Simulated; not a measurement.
# LiMg (P3m1): frozen displacement of one atom from a Python script

The task is a frozen displacement of one atom, for LiMg (P3m1).

Program: the Python package of the program. Level of theory: DFT r2SCAN, plane waves, PAW. These are calculated values, not measurements.

### Step 1. The structure

The structure is trigonal, space group P3m1 (No. 156). The conventional cell has a = 3.115 Å, b = 3.115 Å, c = 15.169 Å, α = 90.00°, β = 90.00°, γ = 120.00°. Around Li (site symmetry 3m) lie 9 Li at 3.05 to 3.11 Å and 3 Mg at 3.16 Å. Li (site symmetry 3m) has 9 Li at 3.05 to 3.11 Å and 3 Mg at 3.09 Å in its first shell of neighbours. Li (site symmetry 3m) is surrounded by 6 Mg at 3.06 to 3.08 Å and 6 Li at 3.11 Å. Around Mg (site symmetry 3m) lie 6 Li at 3.08 to 3.16 Å and 6 Mg at 3.11 Å. Around Mg (site symmetry 3m) lie 3 Li at 3.09 Å and 9 Mg at 3.11 to 3.17 Å. Mg (site symmetry 3m) has 3 Li at 3.06 Å and 9 Mg at 3.11 to 3.17 Å in its first shell of neighbours.

No structure file is read: the coordinates are typed or built in the script.

### Step 2. The script

Input file run_push.py:

```python
'''Energy and force of LiMg as one atom is pushed off its site.'''

import dft as az
import numpy as np

lattice = az.Lattice.of(
    [3.11475, 0.0, 0.0],
    [-1.55737, 2.69745, 0.0],
    [0.0, 0.0, 15.16883],
)
sites = [
    ('Li', [1 / 3, 2 / 3, 0.83063]),
    ('Li', [0.0, 0.0, 0.66813]),
    ('Li', [1 / 3, 2 / 3, 0.16678]),
    ('Mg', [0.0, 0.0, 0.00157]),
    ('Mg', [1 / 3, 2 / 3, 0.50253]),
    ('Mg', [0.0, 0.0, 0.33036]),
]
system = az.Crystal(lattice=lattice)
for symbol, position in sites:
    system = system.atom(symbol, position)

inverse = np.linalg.inv(np.array(system.lattice.vectors))
home = np.array(system.sites[5].position)
values = np.linspace(-0.2, 0.2, 5)
energies, pulls = [], []
for shift in values:
    moved = system.move(5, to=home + shift * inverse[1])
    job = (
        moved.calculation()
        .kpoints(9, 9, 2, center='gamma')
        .basis(19 * az.Ha)
        .occupations('Fermi-Dirac', width=0.1)
        .functional('r2scan')
        .forces()
    )
    rep = job.run(threads=1).report
    energies.append(rep['free_energy_ev'])
    pulls.append(rep['forces_ev_ang'][5][1])

# the force is minus the slope of the free energy
print('shift (A)   dE (eV)   force along y (eV/A)')
for shift, e, f in zip(values, energies, pulls):
    print(f'{shift:8.3f} {e - energies[2]:10.5f} {f:12.4f}')
print(f'stiffness from energies {2 * np.polyfit(values, energies, 2)[0]:.3f}, from forces {-np.polyfit(values, pulls, 1)[0]:.3f} eV/A^2')
```

### Step 3. Launch

Run with:

```console
> python run_push.py
```

What it wrote:

```text
shift (A)   dE (eV)   force along y (eV/A)
  -0.200    0.01096       0.0996
  -0.100    0.00298       0.0573
   0.000    0.00000       0.0000
   0.100    0.00342      -0.0704
   0.200    0.01442      -0.1511
stiffness from energies 0.634, from forces 0.629 eV/A^2
```

Run time: 52 s. Hardware: 1 thread of Intel Xeon 6975P-C (Granite Rapids), shared host; peak memory 0.75 GiB.

### Step 4. Run by run

From the records of these 5 runs:

```tsv
run	shift of atom 6 from run 1 (Å)	energy from run 3 (meV/atom)	SCF cycles	CPU time (s)
1	0.000	1.83	7	12
2	0.100	0.50	7	11
3	0.200	0.00	7	6
4	0.300	0.57	7	11
5	0.400	2.40	7	11
```

Energies are free energies F = E - TS of the smeared occupations. 

### Step 5. Results

| quantity | value |
| --- | --- |
| runs compared | 5 |
| range of energy | 2.40 meV/atom |
| lowest point, shift of atom 6 from run 1 (Å) | 0.200 |

In words: The curvature of the energy gives 0.634 eV/Å² and the slope of the force 0.629 eV/Å², a positive curvature. For a metal this k-point mesh is coarse: on a finer one energies can move by several to tens of meV an atom and pressures by half a GPa or more, differences at one mesh by less. In a metal a curvature from energy changes of a few meV or less hangs on mesh and smearing, in size and even in sign. The structure comes from a database of computed cells and needn't be a stable or known phase. All periodic images of the atom move with it, so the curvature is one diagonal element of the zone-centre force constants and no normal mode; a positive value doesn't exclude soft modes in which several atoms move.
